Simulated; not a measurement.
# GaAs (P6_3mc): cell relaxations under several functionals from a Python script

A script is to give cell relaxations under several functionals; the system is GaAs (P6_3mc).

Computed with the Python package of the program. The levels of theory stand in the script.

## Step 1: Starting point

Symmetry: P6_3mc, No. 186, hexagonal system. The conventional cell has a = 3.994 Å, b = 3.994 Å, c = 6.586 Å, α = 90.00°, β = 90.00°, γ = 120.00°. Ga (site symmetry 3m) is surrounded by 4 As at 2.45 to 2.46 Å. As (site symmetry 3m) is surrounded by 4 Ga at 2.45 to 2.46 Å.

No structure file is read: the coordinates are typed or built in the script.

## Step 2: The code

gaas.py reads:

```python
'''How the lattice of GaAs depends on the functional.'''

import warnings

import dft as az
import numpy as np

KGRID = (6, 6, 4)

def edges_and_angles(cell):
    cell = np.asarray(cell)
    a, b, c = np.linalg.norm(cell, axis=1)
    cosines = cell[1] @ cell[2] / (b * c), cell[0] @ cell[2] / (a * c), cell[0] @ cell[1] / (a * b)
    return (a, b, c, *np.degrees(np.arccos(cosines)))

warnings.simplefilter('ignore', az.DeckWarning)

cell = (
    az.Lattice.from_parameters(3.99359, 3.99359, 6.586109, alpha=90, beta=90, gamma=120)
    .space_group(186)
    .atom('Ga', (1 / 3, 2 / 3, 0.999984))
    .atom('As', (1 / 3, 2 / 3, 0.374016))
)

job = (
    cell.calculation()
    .kpoints(*KGRID)
    .occupations(az.OccupationsMethod.FIXED)
    .relax(cell=True, max_steps=40)
)

levels = [('pbe', 'd3bj'), ('pbe', 'd4'), ('r2scan', 'rvv10')]
print('level            a       b       c    alpha   beta  gamma  V/atom  steps')
for name, dispersion in levels:
    seen = []
    run = job.functional(name, dispersion=dispersion).session().plan()
    res = run.execute(on_event=lambda e: seen.append(e) if e['event'] == 'relax_step' else None)
    cell = res.lattice.cell_ang
    label = name if dispersion == 'none' else f'{name}+{dispersion}'
    print('{:13s} {:7.4f} {:7.4f} {:7.4f} {:6.2f} {:6.2f} {:6.2f}'.format(label, *edges_and_angles(cell)), f'{abs(np.linalg.det(cell)) / len(res.lattice.sites):7.3f} {len(seen):5d}')
```

## Step 3: What the engine is handed

The engine receives this input (first run):

```yaml
crystal:
  lattice:
    a: 3.99359
    b: 3.99359
    c: 6.586109
    alpha: 90.0
    beta: 90.0
    gamma: 120.0
  space_group: 186
  atoms:
    - { symbol: Ga, position: [0.3333333333333333, 0.6666666666666666, 0.999984] }
    - { symbol: As, position: [0.3333333333333333, 0.6666666666666666, 0.374016] }
kpoints:
  mp_grid:
    grid: [6, 6, 4]
hamiltonian:
  xc: pbe
  dispersion: d3bj
scf:
  occupations:
    method: fixed
relax:
  max_steps: 40
  cell: {}
```

## Step 4: Launch

On the command line:

```
> python gaas.py
```

The log of the run:

```text
level            a       b       c    alpha   beta  gamma  V/atom  steps
pbe+d3bj       4.0010  4.0010  6.5921  90.00  90.00 120.00  22.847     4
pbe+d4         3.9911  3.9911  6.5772  90.00  90.00 120.00  22.683     3
r2scan+rvv10   3.9798  3.9798  6.5611  90.00  90.00 120.00  22.500     4
```

It took 1.9 min on 1 thread of Arm Neoverse V1, shared host; peak memory 0.76 GiB.

## Step 5: Inputs of later runs

The engine's inputs for the other runs:

Run 2, against run 1:

```diff
@@ -18 +18 @@
-  dispersion: d3bj
+  dispersion: d4
```

Run 3, against run 1:

```diff
@@ -17,2 +17,2 @@
-  xc: pbe
-  dispersion: d3bj
+  xc: r2scan
+  dispersion: rvv10
```

## Step 6: The runs side by side

The 3 runs, in the order started:

```csv
run,functional,dispersion,energy (eV/atom),final volume (Å³/atom),pressure (GPa),gap on the mesh (eV),SCF cycles in all,CPU time (s)
1,pbe,d3bj,-4320.2263,22.85,0.00,0.43,21,20
2,pbe,d4,-4320.3205,22.68,-0.03,0.49,15,14
3,r2scan,rvv10,-4326.6414,22.50,0.00,1.04,23,80
```

Totals hang on method, basis and potentials, so only like runs compare.

## Step 7: The relaxation of run 1, step by step

Relaxation path:

```csv
step,E - E(step 1) (eV/cell),largest force component (eV/Å),pressure (GPa),volume (Å³)
1,0.0000,0.0183,0.31,90.97
2,-0.0004,0.0070,0.05,91.32
3,-0.0004,0.0007,0.00,91.39
4,-0.0005,0.0007,0.00,91.39
```

Step 1 is the start. Step 4 repeats the geometry before it on a plane-wave basis chosen anew for that cell, so its energy need not be comparable with the rows above.

|  | before | after | change |
| --- | --- | --- | --- |
| a (Å) | 3.994 | 4.001 | +0.2 % |
| b (Å) | 3.994 | 4.001 | +0.2 % |
| c (Å) | 6.586 | 6.592 | +0.1 % |
| volume (Å³/atom) | 22.74 | 22.85 | +0.5 % |
| shortest distance (Å) | 2.450 | 2.455 | +0.2 % |
| space group (0.01 Å) | P6_3mc | P6_3mc | same |

The run keeps the 12 symmetry operations of the start, so it could not have lowered the symmetry.

## Step 8: Path of the relaxation of run 3

Relaxation path:

```csv
step,E - E(step 1) (eV/cell),largest force component (eV/Å),pressure (GPa),volume (Å³)
1,0.0000,0.0140,-0.78,90.97
2,-0.0026,0.0052,-0.07,90.08
3,-0.0026,0.0009,0.00,90.00
4,-0.0024,0.0009,0.00,90.00
```

Step 1 is the start. Step 4 repeats the geometry before it on a plane-wave basis chosen anew for that cell, so its energy need not be comparable with the rows above.

|  | before | after | change |
| --- | --- | --- | --- |
| a (Å) | 3.994 | 3.980 | -0.3 % |
| b (Å) | 3.994 | 3.980 | -0.3 % |
| c (Å) | 6.586 | 6.561 | -0.4 % |
| volume (Å³/atom) | 22.74 | 22.50 | -1.1 % |
| shortest distance (Å) | 2.450 | 2.442 | -0.3 % |
| space group (0.01 Å) | P6_3mc | P6_3mc | same |

The run keeps the 12 symmetry operations of the start, so it could not have lowered the symmetry.

## Step 9: What came out

| quantity | value |
| --- | --- |
| runs compared | 3 |
| relaxed volume | 22.50 (r2scan rvv10) to 22.85 Å³/atom (pbe d3bj) |
| gap on the mesh | 0.43 (run 1) to 1.04 eV (run 3) |

**Reading.** From smallest to largest: r2SCAN+RVV10 (22.50 Å³ an atom, -1.1 % against the start), PBE+D4 (22.68 Å³ an atom, -0.3 % against the start) and PBE+D3BJ (22.85 Å³ an atom, +0.5 % against the start). The spread is 1.5 % in volume. In run 1, the volume grew by 0.5 % over 2 moves, and the space group stayed P6_3mc. In run 3, the volume shrank by 1.1 % over 2 moves, and the space group stayed P6_3mc. This cell is a computed structure, which may not be the phase found in nature.
